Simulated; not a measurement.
# C2H7GaO3: a spread of methods and bases

Aim: run C2H7GaO3 under a spread of inputs, and see what each costs and gives.

Program: an electronic-structure code, Gaussian basis. Level of theory: the settings change from run to run. These are calculated values, not measurements.

**1. The molecule**

The structure was relaxed beforehand with PBE0-D4 in a triple-zeta def2 set.

SMILES `C[O][Ga]([OH])[O]C`, 13 atoms, charge 0, spin multiplicity 1.

Atoms are counted from 1 here; the program's logs count them from 0.

Bond lengths: C1–O2 1.406 Å, C1–H7 1.094 Å, C1–H8 1.097 Å, C1–H9 1.097 Å, O2–Ga3 1.778 Å, Ga3–O4 1.769 Å, Ga3–O5 1.769 Å, O4–H10 0.960 Å, O5–C6 1.406 Å, C6–H11 1.094 Å, C6–H12 1.097 Å, C6–H13 1.097 Å. Angles: O2–C1–H7 108.3°, O2–C1–H8 112.8°, O2–C1–H9 112.1°, H7–C1–H8 107.7°, H7–C1–H9 107.7°, H8–C1–H9 108.0°, C1–O2–Ga3 125.9°, O2–Ga3–O4 117.0°, O2–Ga3–O5 126.1°, O4–Ga3–O5 116.8°, Ga3–O4–H10 112.0°, Ga3–O5–C6 125.0°, O5–C6–H11 108.1°, O5–C6–H12 112.2°, O5–C6–H13 112.9°, H11–C6–H12 107.7°, H11–C6–H13 107.7°, H12–C6–H13 108.1°.

As a file:

```
C     0.3481   -1.3584    1.3121
O     1.3297   -0.7100    0.5427
Ga    1.0372    0.5638   -0.6627
O     2.4538    1.2404   -1.4778
O    -0.5392    1.2204   -1.1244
C    -1.7742    0.7933   -0.6062
H     0.8219   -2.1902    1.8414
H    -0.4653   -1.7706    0.7032
H    -0.0939   -0.6925    2.0632
H     3.2705    0.8388   -1.1721
H    -2.5479    1.4780   -0.9650
H    -2.0380   -0.2161   -0.9445
H    -1.8026    0.8028    0.4900
```

**2. r2SCAN0/STO-3G**

Options: charge -1, multiplicity 2, density fitting with def2-universal-jkfit.

File in.yaml:

```yaml
crystal:
  periodic: [false, false, false]
  atoms:
    - {symbol: C, position_ang: [0.348098, -1.358372, 1.312106]}
    - {symbol: O, position_ang: [1.329715, -0.709955, 0.542713]}
    - {symbol: Ga, position_ang: [1.037183, 0.563806, -0.662661]}
    - {symbol: O, position_ang: [2.453769, 1.240420, -1.477803]}
    - {symbol: O, position_ang: [-0.539185, 1.220400, -1.124398]}
    - {symbol: C, position_ang: [-1.774242, 0.793331, -0.606159]}
    - {symbol: H, position_ang: [0.821875, -2.190160, 1.841439]}
    - {symbol: H, position_ang: [-0.465317, -1.770568, 0.703154]}
    - {symbol: H, position_ang: [-0.093855, -0.692456, 2.063188]}
    - {symbol: H, position_ang: [3.270479, 0.838826, -1.172063]}
    - {symbol: H, position_ang: [-2.547882, 1.477984, -0.965039]}
    - {symbol: H, position_ang: [-2.038004, -0.216056, -0.944505]}
    - {symbol: H, position_ang: [-1.802623, 0.802820, 0.490016]}
basis:
  gaussian: {orbitals: STO-3G, fitting: {mean_field: def2-universal-jkfit}}
total_charge: -1
magnetization: {spin_polarized: true, initial_magnetization: 1}
hamiltonian: {xc: {name: r2SCAN0}}
output: {forces: true}
```

Command:

```sh
$ dft run in.yaml --threads 4 --pin off --events-out ev --progress --plain --max-ram 11315MiB
```

Standard output (excerpt; [...] marks lines left out):

```text
Functional definition: r2SCAN0
  name "r2SCAN0"
  cite "Bursch, Neugebauer, Ehlert & Grimme, J. Chem. Phys. 156, 134105 (2022) doi:10.1063/5.0086040"
  cite "Furness, Kaplan, Ning, Perdew & Sun, J. Phys. Chem. Lett. 11, 8208 (2020) doi:10.1021/acs.jpclett.0c02405"
  cite "Furness, Kaplan, Ning, Perdew & Sun, J. Phys. Chem. Lett. 11, 9248 (2020) doi:10.1021/acs.jpclett.0c03077"
  parent r2scan
[...]
773 factors; integrals over basis functions are off by at most 1.6e-2 eV
[...]
mean field -59975.30515253 eV, -2204.0518116337 hartree, gradient 2.0e-5 eV, S^2 1.047519; 6 other end points of the search recorded, 0 dependent functions left out
[...]
reference -59975.30515886 eV, -2204.0518118662 hartree; 38, 37 occupied and 12, 13 virtual orbitals, 773 factors
Total energy: -59975.30515886 eV, -2204.0518118662 hartree
Atom 0 at     0.348098    -1.358372     1.312106 Å, force     0.618351     0.934220    -1.049880 eV/Å
Atom 1 at     1.329715    -0.709955     0.542713 Å, force     1.085862     0.043417    -0.277098 eV/Å
Atom 2 at     1.037183     0.563806    -0.662661 Å, force    -0.319604    -0.193030     0.222306 eV/Å
Atom 3 at     2.453769     1.240420    -1.477803 Å, force    -2.990712     1.368019    -1.024537 eV/Å
Atom 4 at    -0.539185     1.220400    -1.124398 Å, force     0.893708     0.635129    -0.593317 eV/Å
Atom 5 at    -1.774242     0.793331    -0.606159 Å, force     1.461828     0.075375    -0.164457 eV/Å
Atom 6 at     0.821875    -2.190160     1.841439 Å, force     0.058957    -0.581455     0.474599 eV/Å
Atom 7 at    -0.465317    -1.770568     0.703154 Å, force    -0.695984    -0.345580    -0.002021 eV/Å
Atom 8 at    -0.093855    -0.692456     2.063188 Å, force    -0.594107     0.125929     0.578451 eV/Å
Atom 9 at     3.270479     0.838826    -1.172063 Å, force     2.036528    -1.502717     1.257617 eV/Å
Atom 10 at    -2.547882     1.477984    -0.965039 Å, force    -0.670945     0.277579    -0.114052 eV/Å
Atom 11 at    -2.038004    -0.216056    -0.944505 Å, force    -0.494178    -0.652214     0.066507 eV/Å
Atom 12 at    -1.802623     0.802820     0.490016 Å, force    -0.389704    -0.184671     0.625882 eV/Å
Dipole moment:    -0.221864    -0.271339     0.289210 e Å
```

It took 7.5 s on 4 threads of Intel Xeon Platinum 8259CL at 2.50GHz, shared host.

Largest force 3.445 eV/Å, ⟨S²⟩ 1.048. The spin excess of 0.30 shows a contaminated determinant.

**3. PBE0/def2-SVPD**

Set apart from the defaults: charge -1, multiplicity 2, atoms shaken by 0.08 Å, D3(BJ) dispersion.

File in.yaml:

```yaml
crystal:
  periodic: [false, false, false]
  atoms:
    - {symbol: C, position_ang: [0.339910, -1.197234, 1.511109]}
    - {symbol: O, position_ang: [1.418855, -0.764470, 0.580846]}
    - {symbol: Ga, position_ang: [1.095559, 0.496363, -0.674714]}
    - {symbol: O, position_ang: [2.477348, 1.158414, -1.391985]}
    - {symbol: O, position_ang: [-0.501200, 1.063322, -1.140626]}
    - {symbol: C, position_ang: [-1.755057, 0.754117, -0.637919]}
    - {symbol: H, position_ang: [0.962773, -2.048532, 1.953688]}
    - {symbol: H, position_ang: [-0.434475, -1.704807, 0.568718]}
    - {symbol: H, position_ang: [-0.069381, -0.667000, 2.186565]}
    - {symbol: H, position_ang: [3.284942, 0.937129, -1.284793]}
    - {symbol: H, position_ang: [-2.610855, 1.471347, -0.842035]}
    - {symbol: H, position_ang: [-2.001415, -0.275115, -0.830499]}
    - {symbol: H, position_ang: [-1.842481, 0.837336, 0.467702]}
basis:
  gaussian: {orbitals: def2-SVPD}
total_charge: -1
magnetization: {spin_polarized: true, initial_magnetization: 1}
hamiltonian: {xc: {name: PBE0}, dispersion: d3bj}
output: {forces: true}
```

Same command.

Standard output (excerpt; [...] marks lines left out):

```text
Functional definition: PBE0
  name "PBE0"
  cite "Adamo & Barone, J. Chem. Phys. 110, 6158 (1999) doi:10.1063/1.478522"
  cite "Perdew, Burke & Ernzerhof, Phys. Rev. Lett. 77, 3865 (1996) doi:10.1103/PhysRevLett.77.3865"
  parent pbe
[...]
1791 factors; their error is unknown
[...]
mean field -60677.46969732 eV, -2229.8558827102 hartree, gradient 6.4e-5 eV, S^2 0.751042; 2 other end points of the search recorded, 0 dependent functions left out
[...]
reference -60677.46974742 eV, -2229.8558845517 hartree; 38, 37 occupied and 165, 166 virtual orbitals, 1791 factors
Total energy: -60677.67231319 eV, -2229.8633287061 hartree
Atom 0 at     0.339910    -1.197234     1.511109 Å, force     4.565863    -8.078841    -9.942306 eV/Å
Atom 1 at     1.418855    -0.764470     0.580846 Å, force    -1.075401     0.772248     2.116644 eV/Å
[...]
Atom 3 at     2.477348     1.158414    -1.391985 Å, force    -6.655948     4.211756    -2.896591 eV/Å
Atom 4 at    -0.501200     1.063322    -1.140626 Å, force    -1.868145     1.281098    -0.616913 eV/Å
Atom 5 at    -1.755057     0.754117    -0.637919 Å, force    -0.312504     1.022963     1.510644 eV/Å
Atom 6 at     0.962773    -2.048532     1.953688 Å, force    -1.572399     0.549921     0.125237 eV/Å
Atom 7 at    -0.434475    -1.704807     0.568718 Å, force     1.294975     1.199319     3.463403 eV/Å
Atom 8 at    -0.069381    -0.667000     2.186565 Å, force    -3.174300     5.067390     4.881503 eV/Å
Atom 9 at     3.284942     0.937129    -1.284793 Å, force     8.968036    -2.688922     1.412401 eV/Å
Atom 10 at    -2.610855     1.471347    -0.842035 Å, force     0.902229    -0.518009    -1.045915 eV/Å
Atom 11 at    -2.001415    -0.275115    -0.830499 Å, force    -0.664363    -0.797982    -0.565371 eV/Å
Atom 12 at    -1.842481     0.837336     0.467702 Å, force     0.645414    -0.197565     0.243208 eV/Å
Dipole moment:    -0.584193    -0.110456     0.503677 e Å
```

It took 14 s on 4 threads of Intel Xeon Platinum 8259CL at 2.50GHz, shared host; peak memory 0.95 GiB.

Largest force 13.600 eV/Å, ⟨S²⟩ 0.751.

**4. B97/6-31G***

This run has atoms shaken by 0.08 Å, density fitting with cc-pVTZ-jkfit, a grid of angular degree 47, high accuracy.

File in.yaml:

```yaml
crystal:
  periodic: [false, false, false]
  atoms:
    - {symbol: C, position_ang: [0.431867, -1.433960, 1.359945]}
    - {symbol: O, position_ang: [1.481188, -0.726098, 0.380853]}
    - {symbol: Ga, position_ang: [1.152041, 0.477550, -0.721476]}
    - {symbol: O, position_ang: [2.446810, 1.292831, -1.507930]}
    - {symbol: O, position_ang: [-0.568548, 1.147712, -1.004435]}
    - {symbol: C, position_ang: [-1.746799, 0.791397, -0.625018]}
    - {symbol: H, position_ang: [0.821459, -2.234296, 1.851275]}
    - {symbol: H, position_ang: [-0.455976, -1.882728, 0.568931]}
    - {symbol: H, position_ang: [-0.074751, -0.534415, 2.009433]}
    - {symbol: H, position_ang: [3.181796, 0.949162, -1.053250]}
    - {symbol: H, position_ang: [-2.507173, 1.535497, -1.093911]}
    - {symbol: H, position_ang: [-2.202191, -0.232834, -0.844458]}
    - {symbol: H, position_ang: [-1.788262, 0.862389, 0.370621]}
basis:
  gaussian: {orbitals: "6-31G*", fitting: {mean_field: cc-pVTZ-jkfit}, final_grid: {core_spheres: 20, valence_spheres: 16, degree: 47}}
hamiltonian: {xc: {name: B97}}
accuracy: high
output: {forces: true}
```

Same command.

Standard output (excerpt; [...] marks lines left out):

```text
Functional definition: B97
  name "B97"
  cite "Becke, J. Chem. Phys. 107, 8554 (1997) doi:10.1063/1.475007"
[...]
      + integral(e_c_pw_opposite_spin*poly(b97_u_opposite, cos0, cos1, cos2))
812 factors; integrals over basis functions are off by at most 1.3e-1 eV
[...]
mean field -60693.01407455 eV, -2230.4271280374 hartree, gradient 4.4e-8 eV, S^2 0.000000; 0 other end points of the search recorded, 0 dependent functions left out
[...]
reference -60693.01407739 eV, -2230.4271281416 hartree; 37, 37 occupied and 87, 87 virtual orbitals, 812 factors
Total energy: -60693.01407739 eV, -2230.4271281416 hartree
Atom 0 at     0.431867    -1.433960     1.359945 Å, force    -3.766388     5.278995    -5.336633 eV/Å
Atom 1 at     1.481188    -0.726098     0.380853 Å, force    -0.712599    -4.776380     5.006416 eV/Å
[...]
Atom 3 at     2.446810     1.292831    -1.507930 Å, force    -0.440291     1.459642    -1.706616 eV/Å
Atom 4 at    -0.568548     1.147712    -1.004435 Å, force     6.467345     0.587203    -2.573000 eV/Å
Atom 5 at    -1.746799     0.791397    -0.625018 Å, force    -5.562896    -0.735912    -2.472353 eV/Å
Atom 6 at     0.821459    -2.234296     1.851275 Å, force     1.797758    -2.026224     1.673657 eV/Å
Atom 7 at    -0.455976    -1.882728     0.568931 Å, force     2.314802     1.239135     2.432844 eV/Å
Atom 8 at    -0.074751    -0.534415     2.009433 Å, force     1.378194    -2.587334    -1.282237 eV/Å
Atom 9 at     3.181796     0.949162    -1.053250 Å, force     2.329003    -0.593535     0.809846 eV/Å
Atom 10 at    -2.507173     1.535497    -1.093911 Å, force     0.627007    -0.982040     0.763103 eV/Å
Atom 11 at    -2.202191    -0.232834    -0.844458 Å, force     0.877962     0.433221    -0.419816 eV/Å
Atom 12 at    -1.788262     0.862389     0.370621 Å, force    -1.063566     0.389153     4.689258 eV/Å
Dipole moment:    -0.007582    -0.509821     0.529520 e Å
```

Wall time 4.1 s (4 threads of Intel Xeon Platinum 8259CL at 2.50GHz, shared host).

Largest force 8.398 eV/Å, dipole 3.53 D.

**5. revPBE/6-31G***

Options: density fitting with cc-pVTZ-jkfit, D3(BJ) with three-body dispersion.

File in.yaml:

```yaml
crystal:
  periodic: [false, false, false]
  atoms:
    - {symbol: C, position_ang: [0.348098, -1.358372, 1.312106]}
    - {symbol: O, position_ang: [1.329715, -0.709955, 0.542713]}
    - {symbol: Ga, position_ang: [1.037183, 0.563806, -0.662661]}
    - {symbol: O, position_ang: [2.453769, 1.240420, -1.477803]}
    - {symbol: O, position_ang: [-0.539185, 1.220400, -1.124398]}
    - {symbol: C, position_ang: [-1.774242, 0.793331, -0.606159]}
    - {symbol: H, position_ang: [0.821875, -2.190160, 1.841439]}
    - {symbol: H, position_ang: [-0.465317, -1.770568, 0.703154]}
    - {symbol: H, position_ang: [-0.093855, -0.692456, 2.063188]}
    - {symbol: H, position_ang: [3.270479, 0.838826, -1.172063]}
    - {symbol: H, position_ang: [-2.547882, 1.477984, -0.965039]}
    - {symbol: H, position_ang: [-2.038004, -0.216056, -0.944505]}
    - {symbol: H, position_ang: [-1.802623, 0.802820, 0.490016]}
basis:
  gaussian: {orbitals: "6-31G*", fitting: {mean_field: cc-pVTZ-jkfit}}
hamiltonian: {xc: {name: revPBE}, dispersion: d3bjatm}
output: {forces: true}
```

The command is unchanged.

Standard output (excerpt; [...] marks lines left out):

```text
Functional definition: revPBE
  name "revPBE"
  cite "Zhang & Yang, Phys. Rev. Lett. 80, 890 (1998) doi:10.1103/PhysRevLett.80.890"
  cite "Perdew, Burke & Ernzerhof, Phys. Rev. Lett. 77, 3865 (1996) doi:10.1103/PhysRevLett.77.3865"
[...]
812 factors; integrals over basis functions are off by at most 1.2e-1 eV
[...]
mean field -60694.24740365 eV, -2230.4724520458 hartree, gradient 6.1e-5 eV, S^2 0.000000; 0 other end points of the search recorded, 0 dependent functions left out
[...]
reference -60694.24746433 eV, -2230.4724542755 hartree; 37, 37 occupied and 87, 87 virtual orbitals, 812 factors
Total energy: -60694.80229714 eV, -2230.4928440054 hartree
Atom 0 at     0.348098    -1.358372     1.312106 Å, force    -0.299473    -0.052138     0.099297 eV/Å
Atom 1 at     1.329715    -0.709955     0.542713 Å, force     0.847226    -0.341098     0.206788 eV/Å
[...]
Atom 3 at     2.453769     1.240420    -1.477803 Å, force    -0.108869     0.797446    -0.770152 eV/Å
Atom 4 at    -0.539185     1.220400    -1.124398 Å, force    -0.106750     0.704135    -0.640298 eV/Å
Atom 5 at    -1.774242     0.793331    -0.606159 Å, force    -0.183919    -0.193232     0.191330 eV/Å
Atom 6 at     0.821875    -2.190160     1.841439 Å, force     0.180072    -0.303585     0.189931 eV/Å
Atom 7 at    -0.465317    -1.770568     0.703154 Å, force    -0.312908    -0.169757    -0.199728 eV/Å
Atom 8 at    -0.093855    -0.692456     2.063188 Å, force    -0.180726     0.227462     0.296618 eV/Å
Atom 9 at     3.270479     0.838826    -1.172063 Å, force     0.673734    -0.448635     0.367117 eV/Å
Atom 10 at    -2.547882     1.477984    -0.965039 Å, force    -0.269055     0.258790    -0.137605 eV/Å
Atom 11 at    -2.038004    -0.216056    -0.944505 Å, force    -0.128395    -0.377260    -0.115557 eV/Å
Atom 12 at    -1.802623     0.802820     0.490016 Å, force    -0.044526    -0.002899     0.406149 eV/Å
Dipole moment:    -0.196880    -0.334639     0.348155 e Å
```

Wall time 1.6 s (4 threads of Intel Xeon Platinum 8259CL at 2.50GHz, shared host).

Largest force 1.114 eV/Å, dipole 2.50 D.

(Part 1 of 2 ends here.)
